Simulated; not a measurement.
**SiO₂: a line through an energy map**

How does the energy of SiO₂ (P4_2/mnm, No. 136; 6 atoms in the cell) vary with amplitude of mode 5 (384 cm⁻¹), at amplitude of mode 4 (219 cm⁻¹) = −0.113 Å?

Program: an electronic-structure code. Level of theory: DFT LDA, scalar-relativistic, plane waves, PAW. These are calculated values, not measurements.

9 further runs of the same task are left out: 9 set aside as unsound or not needed. Runs told in other sessions of the task aren't counted.

### 1 The system as given

Symmetry: P4_2/mnm, No. 136, tetragonal system. Conventional cell: a = 4.155 Å, b = 4.155 Å, c = 2.661 Å, α = 90.00°, β = 90.00°, γ = 90.00°. Around Si (site symmetry mmm) lie 6 O at 1.75 to 1.80 Å. O (site symmetry m2m) has 3 Si at 1.75 to 1.80 Å in its first shell of neighbours.

Coordinates:

```
Si O
1.0
     4.15515    0.00000    0.00000
     0.00000    4.15515    0.00000
     0.00000    0.00000    2.66131
Si O
2 4
Direct
  0.50000 0.50000 0.50000
  0.00000 0.00000 0.00000
  0.69443 0.69443 0.00000
  0.19443 0.80557 0.50000
  0.30557 0.30557 0.00000
  0.80557 0.19443 0.50000
```

It goes back to an entry of the Materials Project, which need not be the stable form.

It is the result of an earlier relaxation at this level (volume 7.66 Å³/atom; gap on the mesh: 5.82 eV).

### 2 Plan of the line

The energy is mapped over two normal modes frozen in (zone-centre modes of the cell shown).

- amplitude of mode 4 (219 cm⁻¹), largest displacement: 11 values from −0.283 to 0.283 Å
- amplitude of mode 5 (384 cm⁻¹), largest displacement: 11 values from −0.069 to 0.069 Å

Nothing else is relaxed (the cell and all other modes fixed). Energies count from the relaxed high-symmetry cell. Points are written as (first, second).

The modes come from a phonon run on the reference cell, made beforehand.

The patterns, per unit of each coordinate (Å):

```csv
atom,x1,y1,z1,x2,y2,z2
Si1,0.000,0.000,0.000,0.000,0.000,1.000
Si2,0.000,0.000,0.000,0.000,0.000,-1.000
O3,0.707,-0.707,0.000,0.000,0.000,0.453
O4,0.707,0.707,0.000,0.000,0.000,-0.453
O5,-0.707,0.707,0.000,0.000,0.000,0.453
O6,-0.707,-0.707,0.000,0.000,0.000,-0.453
```

### 3 The run at (−0.113 Å, −0.069 Å)

Contents of input.yaml:

```yaml
crystal:
  lattice:
    - [4.1551517022, 0.0, 0.0]
    - [0.0, 4.1551517022, 0.0]
    - [0.0, 0.0, 2.6613102772]
  atoms:
    - { symbol: Si, position: [0.5, 0.5, 0.4740729217] }
    - { symbol: Si, position: [0.0, 0.0, 0.0259270783] }
    - { symbol: O, position: [0.6751613848, 0.713689214, -0.0117369816] }
    - { symbol: O, position: [0.1751613848, 0.786310786, 0.5117369816] }
    - { symbol: O, position: [0.3248386152, 0.286310786, -0.0117369816] }
    - { symbol: O, position: [0.8248386152, 0.213689214, 0.5117369816] }
basis:
  ecutwfc: 520.0
kpoints:
  mp_grid: { grid: [6, 6, 8] }
hamiltonian:
  xc: lda
  pseudopotentials: { kind: paw, paw: { folder: soft_1 } }
scf:
  occupations: { method: gaussian, width: 0.05 }
output:
  forces: true
  stress: true
  eigenvalues: true
```

On the command line:

```
dft run input.yaml --threads 2 --pin off --max-ram 4096MiB --backend cpu --events-out ev --progress --plain --runs-dir out
```

Log, cut to the lines that bear on the results:

```text
Warning: <dir> the record states the generating functional pbe (its physics header spells it `PBE`), which answers neither for hamiltonian.xc's functional nor for the lda family's — results may be inconsistent (PPs are generated against a specific XC)
[...]
Warning: RAYON_NUM_THREADS=2 ignored (pool sized by the plan → 2); use --threads N
[...]
Pseudopotentials: kind: paw
Pseudopotential: Si, paw, valence charge 4, recommended cutoff 420 eV (normal), <dir>
Pseudopotential: O, paw, valence charge 6, recommended cutoff 420 eV (normal), <dir>
Functional definition: SPW92
[...]
Crystal: 6 atoms, lattice volume = 45.948 Å³
Basis set: ecut = 520 eV, 1217 PW (Γ)
Bands: 22, of which v1, the nominal top of the filled ones, is band 16 counted from 1 (15 counted from 0)
Symmetry: 4 space group operations
Space group: P21212 (ITA 18), of the structure as read, at distance tolerance 3.6e-5 Å
k-points: 80 of 288 (time reversal used)
[...]
SCF iter   1: F=—  HF=-3447.391404 eV  |F-HF|=—  |Δ(HF+E_count)|=         —  Δρ=1.40e-1  dr2=7.13e0  ethr=3.10e-3  ⟨swp⟩=6.0  Hψ=9723  notcnv=0
[...]
SCF iter   7: F=-3445.307182 eV  HF=-3445.307182 eV  |F-HF|=1.34e-8  |Δ(HF+E_count)|=   6.04e-8  Δρ=8.99e-6  dr2=1.88e-8  ethr=3.13e-10  ⟨swp⟩=10.3  Hψ=8712  notcnv=0
[...]
SCF converged after 7 iterations
Free energy (F): -3445.307182 eV
[...]
E sigma→0 (E₀):  -3445.307182 eV
Fermi energy:    13.263437 eV
[...]
--- Forces (eV/Å), atoms counted from 1 ---
  atom   1  Si     0.00000000     0.00000000     1.02594908
  atom   2  Si     0.00000000     0.00000000    -1.02594908
  atom   3  O      0.23715557    -0.26045798     0.27427173
  atom   4  O      0.23715557     0.26045798    -0.27427173
  atom   5  O     -0.23715557     0.26045798     0.27427173
  atom   6  O     -0.23715557    -0.26045798    -0.27427173
[...]
--- Stress (GPa, compression-positive) ---
        4.633615       0.000000       0.000000
        0.000000      -5.872541       0.000000
        0.000000       0.000000      -1.078523
  P = ⅓ Tr σ = -0.7725 GPa (-7.725 kbar)
--- Band table (eV; the first three rows and the last of 80) ---
  k-point 0: bands = ["-12.0324", "-8.3728", "-8.0828", "-7.9544", "-0.5058", "3.4761", "3.9732", "4.3896", "4.9909", "5.3242", "7.1980", "7.4308", "7.9484", "9.5038", "9.7305", "10.3505", "16.1763", "16.9385", "18.7887", "18.9205", "21.4888"]
[...]
```

Wall time 9.1 s (2 threads of Arm Neoverse N1, shared host); peak memory 0.37 GiB.

On the map this point reads 0.16 eV.

### 4 Point (−0.113 Å, −0.055 Å)

Contents of input.yaml:

```yaml
crystal:
  lattice:
    - [4.1551517022, 0.0, 0.0]
    - [0.0, 4.1551517022, 0.0]
    - [0.0, 0.0, 2.6613102772]
  atoms:
    - { symbol: Si, position: [0.5, 0.5, 0.4792583373] }
    - { symbol: Si, position: [0.0, 0.0, 0.0207416627] }
    - { symbol: O, position: [0.6751613848, 0.713689214, -0.0093895852] }
    - { symbol: O, position: [0.1751613848, 0.786310786, 0.5093895852] }
    - { symbol: O, position: [0.3248386152, 0.286310786, -0.0093895852] }
    - { symbol: O, position: [0.8248386152, 0.213689214, 0.5093895852] }
basis:
  ecutwfc: 520.0
kpoints:
  mp_grid: { grid: [6, 6, 8] }
hamiltonian:
  xc: lda
  pseudopotentials: { kind: paw, paw: { folder: soft_1 } }
scf:
  occupations: { method: gaussian, width: 0.05 }
output:
  forces: true
  stress: true
  eigenvalues: true
```

On the command line:

```
dft run input.yaml --threads 2 --pin off --max-ram 4096MiB --backend cpu --events-out ev --progress --plain --runs-dir out
```

Log, cut to the lines that bear on the results:

```text
Warning: <dir> the record states the generating functional pbe (its physics header spells it `PBE`), which answers neither for hamiltonian.xc's functional nor for the lda family's — results may be inconsistent (PPs are generated against a specific XC)
[...]
Warning: RAYON_NUM_THREADS=2 ignored (pool sized by the plan → 2); use --threads N
[...]
Pseudopotentials: kind: paw
Pseudopotential: Si, paw, valence charge 4, recommended cutoff 420 eV (normal), <dir>
Pseudopotential: O, paw, valence charge 6, recommended cutoff 420 eV (normal), <dir>
Functional definition: SPW92
[...]
Crystal: 6 atoms, lattice volume = 45.948 Å³
Basis set: ecut = 520 eV, 1217 PW (Γ)
Bands: 22, of which v1, the nominal top of the filled ones, is band 16 counted from 1 (15 counted from 0)
Symmetry: 4 space group operations
Space group: P21212 (ITA 18), of the structure as read, at distance tolerance 3.6e-5 Å
k-points: 80 of 288 (time reversal used)
[...]
SCF iter   7: F=-3445.338835 eV  HF=-3445.338835 eV  |F-HF|=1.31e-8  |Δ(HF+E_count)|=   5.58e-8  Δρ=8.88e-6  dr2=1.84e-8  ethr=3.13e-10  ⟨swp⟩=10.2  Hψ=8642  notcnv=0
[...]
SCF converged after 7 iterations
Free energy (F): -3445.338835 eV
[...]
E sigma→0 (E₀):  -3445.338835 eV
Fermi energy:    13.270072 eV
[...]
--- Forces (eV/Å), atoms counted from 1 ---
  atom   1  Si    -0.00000000     0.00000000     0.82034598
  atom   2  Si     0.00000000     0.00000000    -0.82034598
  atom   3  O      0.22454986    -0.27601857     0.21987992
  atom   4  O      0.22454986     0.27601857    -0.21987992
  atom   5  O     -0.22454986     0.27601857     0.21987992
  atom   6  O     -0.22454986    -0.27601857    -0.21987992
[...]
--- Stress (GPa, compression-positive) ---
        4.443772       0.000000       0.000000
        0.000000      -6.116379       0.000000
        0.000000       0.000000      -1.136757
  P = ⅓ Tr σ = -0.9365 GPa (-9.365 kbar)
--- Band table (eV; the first three rows and the last of 80) ---
  k-point 0: bands = ["-12.0328", "-8.3731", "-8.0834", "-7.9534", "-0.5112", "3.4746", "3.9729", "4.3873", "4.9871", "5.3160", "7.1952", "7.4289", "7.9517", "9.5021", "9.7286", "10.3482", "16.1919", "16.9398", "18.7979", "18.9315", "21.4936"]
[...]
```

It took 9.2 s on 2 threads of Arm Neoverse N1, shared host; peak memory 0.37 GiB.

That is 0.13 eV from the zero.

### 5 Grid point (−0.113 Å, −0.028 Å)

Contents of input.yaml:

```yaml
crystal:
  lattice:
    - [4.1551517022, 0.0, 0.0]
    - [0.0, 4.1551517022, 0.0]
    - [0.0, 0.0, 2.6613102772]
  atoms:
    - { symbol: Si, position: [0.5, 0.5, 0.4896291687] }
    - { symbol: Si, position: [0.0, 0.0, 0.0103708313] }
    - { symbol: O, position: [0.6751613848, 0.713689214, -0.0046947926] }
    - { symbol: O, position: [0.1751613848, 0.786310786, 0.5046947926] }
    - { symbol: O, position: [0.3248386152, 0.286310786, -0.0046947926] }
    - { symbol: O, position: [0.8248386152, 0.213689214, 0.5046947926] }
basis:
  ecutwfc: 520.0
kpoints:
  mp_grid: { grid: [6, 6, 8] }
hamiltonian:
  xc: lda
  pseudopotentials: { kind: paw, paw: { folder: soft_1 } }
scf:
  occupations: { method: gaussian, width: 0.05 }
output:
  forces: true
  stress: true
  eigenvalues: true
```

On the command line:

```
dft run input.yaml --threads 2 --pin off --max-ram 4096MiB --backend cpu --events-out ev --progress --plain --runs-dir out
```

Log, cut to the lines that bear on the results:

```text
Warning: <dir> the record states the generating functional pbe (its physics header spells it `PBE`), which answers neither for hamiltonian.xc's functional nor for the lda family's — results may be inconsistent (PPs are generated against a specific XC)
[...]
Warning: RAYON_NUM_THREADS=2 ignored (pool sized by the plan → 2); use --threads N
[...]
Pseudopotentials: kind: paw
Pseudopotential: Si, paw, valence charge 4, recommended cutoff 420 eV (normal), <dir>
Pseudopotential: O, paw, valence charge 6, recommended cutoff 420 eV (normal), <dir>
Functional definition: SPW92
[...]
Crystal: 6 atoms, lattice volume = 45.948 Å³
Basis set: ecut = 520 eV, 1217 PW (Γ)
Bands: 22, of which v1, the nominal top of the filled ones, is band 16 counted from 1 (15 counted from 0)
Symmetry: 4 space group operations
Space group: P21212 (ITA 18), of the structure as read, at distance tolerance 3.6e-5 Å
k-points: 80 of 288 (time reversal used)
[...]
SCF iter   7: F=-3445.381039 eV  HF=-3445.381039 eV  |F-HF|=1.17e-8  |Δ(HF+E_count)|=   5.38e-8  Δρ=8.38e-6  dr2=1.64e-8  ethr=3.13e-10  ⟨swp⟩=10.0  Hψ=8594  notcnv=0
[...]
SCF converged after 7 iterations
Free energy (F): -3445.381039 eV
[...]
E sigma→0 (E₀):  -3445.381039 eV
Fermi energy:    13.278937 eV
[...]
--- Forces (eV/Å), atoms counted from 1 ---
  atom   1  Si     0.00000000     0.00000000     0.40989473
  atom   2  Si     0.00000000     0.00000000    -0.40989473
  atom   3  O      0.20767553    -0.29682047     0.11024519
  atom   4  O      0.20767553     0.29682047    -0.11024519
  atom   5  O     -0.20767553     0.29682047     0.11024519
  atom   6  O     -0.20767553    -0.29682047    -0.11024519
[...]
--- Stress (GPa, compression-positive) ---
        4.191878       0.000000       0.000000
        0.000000      -6.440590       0.000000
        0.000000       0.000000      -1.214555
  P = ⅓ Tr σ = -1.1544 GPa (-11.544 kbar)
--- Band table (eV; the first three rows and the last of 80) ---
  k-point 0: bands = ["-12.0332", "-8.3736", "-8.0840", "-7.9520", "-0.5185", "3.4724", "3.9724", "4.3843", "4.9822", "5.3050", "7.1914", "7.4264", "7.9561", "9.4999", "9.7260", "10.3451", "16.2128", "16.9415", "18.8103", "18.9463", "21.5002"]
[...]
```

Run time: 9.2 s. Hardware: 2 threads of Arm Neoverse N1, shared host; peak memory 0.37 GiB.

Energy on the map's scale: 0.09 eV.

### 6 Point (−0.113 Å, −0.014 Å)

Contents of input.yaml:

```yaml
crystal:
  lattice:
    - [4.1551517022, 0.0, 0.0]
    - [0.0, 4.1551517022, 0.0]
    - [0.0, 0.0, 2.6613102772]
  atoms:
    - { symbol: Si, position: [0.5, 0.5, 0.4948145843] }
    - { symbol: Si, position: [0.0, 0.0, 0.0051854157] }
    - { symbol: O, position: [0.6751613848, 0.713689214, -0.0023473963] }
    - { symbol: O, position: [0.1751613848, 0.786310786, 0.5023473963] }
    - { symbol: O, position: [0.3248386152, 0.286310786, -0.0023473963] }
    - { symbol: O, position: [0.8248386152, 0.213689214, 0.5023473963] }
basis:
  ecutwfc: 520.0
kpoints:
  mp_grid: { grid: [6, 6, 8] }
hamiltonian:
  xc: lda
  pseudopotentials: { kind: paw, paw: { folder: soft_1 } }
scf:
  occupations: { method: gaussian, width: 0.05 }
output:
  forces: true
  stress: true
  eigenvalues: true
```

On the command line:

```
dft run input.yaml --threads 2 --pin off --max-ram 4096MiB --backend cpu --events-out ev --progress --plain --runs-dir out
```

Log, cut to the lines that bear on the results:

```text
Warning: <dir> the record states the generating functional pbe (its physics header spells it `PBE`), which answers neither for hamiltonian.xc's functional nor for the lda family's — results may be inconsistent (PPs are generated against a specific XC)
[...]
Warning: RAYON_NUM_THREADS=2 ignored (pool sized by the plan → 2); use --threads N
[...]
Pseudopotentials: kind: paw
Pseudopotential: Si, paw, valence charge 4, recommended cutoff 420 eV (normal), <dir>
Pseudopotential: O, paw, valence charge 6, recommended cutoff 420 eV (normal), <dir>
Functional definition: SPW92
[...]
Crystal: 6 atoms, lattice volume = 45.948 Å³
Basis set: ecut = 520 eV, 1217 PW (Γ)
Bands: 22, of which v1, the nominal top of the filled ones, is band 16 counted from 1 (15 counted from 0)
Symmetry: 4 space group operations
Space group: P21212 (ITA 18), of the structure as read, at distance tolerance 3.6e-5 Å
k-points: 80 of 288 (time reversal used)
[...]
SCF iter   7: F=-3445.391590 eV  HF=-3445.391590 eV  |F-HF|=1.07e-8  |Δ(HF+E_count)|=   4.78e-8  Δρ=8.02e-6  dr2=1.51e-8  ethr=3.13e-10  ⟨swp⟩=9.9  Hψ=8563  notcnv=0
[...]
SCF converged after 7 iterations
Free energy (F): -3445.391590 eV
[...]
E sigma→0 (E₀):  -3445.391590 eV
Fermi energy:    13.281156 eV
[...]
--- Forces (eV/Å), atoms counted from 1 ---
  atom   1  Si     0.00000000     0.00000000     0.20491242
  atom   2  Si     0.00000000     0.00000000    -0.20491242
  atom   3  O      0.20344512    -0.30203088     0.05516032
  atom   4  O      0.20344512     0.30203088    -0.05516032
  atom   5  O     -0.20344512     0.30203088     0.05516032
  atom   6  O     -0.20344512    -0.30203088    -0.05516032
[...]
--- Stress (GPa, compression-positive) ---
        4.129111       0.000000       0.000000
        0.000000      -6.521493       0.000000
        0.000000       0.000000      -1.234052
  P = ⅓ Tr σ = -1.2088 GPa (-12.088 kbar)
--- Band table (eV; the first three rows and the last of 80) ---
  k-point 0: bands = ["-12.0333", "-8.3737", "-8.0842", "-7.9517", "-0.5203", "3.4719", "3.9723", "4.3835", "4.9809", "5.3023", "7.1905", "7.4257", "7.9572", "9.4993", "9.7253", "10.3443", "16.2180", "16.9419", "18.8134", "18.9500", "21.5018"]
[...]
```

It took 9.3 s on 2 threads of Arm Neoverse N1, shared host; peak memory 0.37 GiB.

On the map this point reads 0.08 eV.

### 7 Point (−0.113 Å, 0.000 Å)

Contents of input.yaml:

```yaml
crystal:
  lattice:
    - [4.1551517022, 0.0, 0.0]
    - [0.0, 4.1551517022, 0.0]
    - [0.0, 0.0, 2.6613102772]
  atoms:
    - { symbol: Si, position: [0.5, 0.5, 0.5] }
    - { symbol: Si, position: [0.0, 0.0, 0.0] }
    - { symbol: O, position: [0.6751613848, 0.713689214, 0.0] }
    - { symbol: O, position: [0.1751613848, 0.786310786, 0.5] }
    - { symbol: O, position: [0.3248386152, 0.286310786, 0.0] }
    - { symbol: O, position: [0.8248386152, 0.213689214, 0.5] }
basis:
  ecutwfc: 520.0
kpoints:
  mp_grid: { grid: [6, 6, 8] }
hamiltonian:
  xc: lda
  pseudopotentials: { kind: paw, paw: { folder: soft_1 } }
scf:
  occupations: { method: gaussian, width: 0.05 }
output:
  forces: true
  stress: true
  eigenvalues: true
```

On the command line:

```
dft run input.yaml --threads 2 --pin off --max-ram 4096MiB --backend cpu --events-out ev --progress --plain --runs-dir out
```

Log, cut to the lines that bear on the results:

```text
Warning: <dir> the record states the generating functional pbe (its physics header spells it `PBE`), which answers neither for hamiltonian.xc's functional nor for the lda family's — results may be inconsistent (PPs are generated against a specific XC)
[...]
Warning: RAYON_NUM_THREADS=2 ignored (pool sized by the plan → 2); use --threads N
[...]
Pseudopotentials: kind: paw
Pseudopotential: Si, paw, valence charge 4, recommended cutoff 420 eV (normal), <dir>
Pseudopotential: O, paw, valence charge 6, recommended cutoff 420 eV (normal), <dir>
Functional definition: SPW92
[...]
Crystal: 6 atoms, lattice volume = 45.948 Å³
Basis set: ecut = 520 eV, 1217 PW (Γ)
Bands: 22, of which v1, the nominal top of the filled ones, is band 16 counted from 1 (15 counted from 0)
Symmetry: 8 space group operations
Space group: Pnnm (ITA 58), of the structure as read, at distance tolerance 3.6e-5 Å
k-points: 80 of 288
[...]
SCF iter   1: F=—  HF=-3447.469236 eV  |F-HF|=—  |Δ(HF+E_count)|=         —  Δρ=1.40e-1  dr2=7.10e0  ethr=3.10e-3  ⟨swp⟩=6.0  Hψ=9708  notcnv=0
[...]
SCF iter   7: F=-3445.395107 eV  HF=-3445.395107 eV  |F-HF|=1.02e-8  |Δ(HF+E_count)|=   4.79e-8  Δρ=7.83e-6  dr2=1.43e-8  ethr=3.13e-10  ⟨swp⟩=9.8  Hψ=8513  notcnv=0
[...]
SCF converged after 7 iterations
Free energy (F): -3445.395107 eV
[...]
E sigma→0 (E₀):  -3445.395107 eV
Fermi energy:    13.281894 eV
[...]
--- Forces (eV/Å), atoms counted from 1 ---
  atom   1  Si    -0.00000000    -0.00000000     0.00000000
  atom   2  Si     0.00000000     0.00000000     0.00000000
  atom   3  O      0.20203335    -0.30376938     0.00000000
  atom   4  O      0.20203335     0.30376938     0.00000000
  atom   5  O     -0.20203335     0.30376938     0.00000000
  atom   6  O     -0.20203335    -0.30376938     0.00000000
[...]
--- Stress (GPa, compression-positive) ---
        4.108192       0.000000       0.000000
        0.000000      -6.548464       0.000000
        0.000000       0.000000      -1.240572
  P = ⅓ Tr σ = -1.2269 GPa (-12.269 kbar)
--- Band table (eV; the first three rows and the last of 80) ---
  k-point 0: bands = ["-12.0334", "-8.3738", "-8.0843", "-7.9516", "-0.5209", "3.4717", "3.9723", "4.3832", "4.9805", "5.3013", "7.1902", "7.4255", "7.9575", "9.4992", "9.7251", "10.3441", "16.2197", "16.9421", "18.8145", "18.9513", "21.5023"]
[...]
```

Wall time 5.3 s (2 threads of Arm Neoverse N1, shared host); peak memory 0.34 GiB.

Energy on the map's scale: 0.08 eV.

### 8 Results

| amplitude of mode 5 (384 cm⁻¹), largest displacement (Å) | step | energy (eV) | slope (eV per Å) | pressure (GPa) | band gap on the k-mesh (eV) | largest force on an atom (eV/Å) |
| --- | --- | --- | --- | --- | --- | --- |
| −0.069 | 3 | 0.16 | −2.55 | −0.77 | 5.826 | 1.03 |
| −0.055 | 4 | 0.13 | −2.04 | −0.94 | 5.844 | 0.82 |
| −0.041 | – | 0.11 | −1.53 | −1.06 | 5.858 | 0.61 |
| −0.028 | 5 | 0.09 | −1.02 | −1.15 | 5.868 | 0.41 |
| −0.014 | 6 | 0.08 | −0.51 | −1.21 | 5.874 | 0.37 |
| 0.000 | 7 | 0.08 | 0.00 | −1.23 | 5.876 | 0.36 |
| 0.014 | – | 0.08 | 0.51 | −1.21 | 5.874 | 0.37 |
| 0.028 | – | 0.09 | 1.02 | −1.15 | 5.868 | 0.41 |
| 0.041 | – | 0.11 | 1.53 | −1.06 | 5.858 | 0.61 |
| 0.055 | – | 0.13 | 2.04 | −0.94 | 5.844 | 0.82 |
| 0.069 | – | 0.16 | 2.55 | −0.77 | 5.826 | 1.03 |

Energies count from the relaxed high-symmetry cell. Rows without a step come from runs not printed here or follow by symmetry. Slopes come from the forces (and the stress, where the cell changes), not from differences of energies.

The lowest point computed on the line is at 0.000 Å, 0.08 eV from the zero. A fit to energies and slopes at the lowest point and its two neighbours puts the minimum at 0.0000 Å, with a curvature of about 37 eV per Å². The highest point computed, at −0.069 Å, lies 0.09 eV above the lowest. This is one cut through a surface in two coordinates; the map's lowest point lies off it. With the other coordinates free, the energies away from the reference would be the same or lower.

The gaps are Kohn-Sham values of a semilocal functional, not quasiparticle or optical gaps. Such gaps usually fall short of the measured ones.
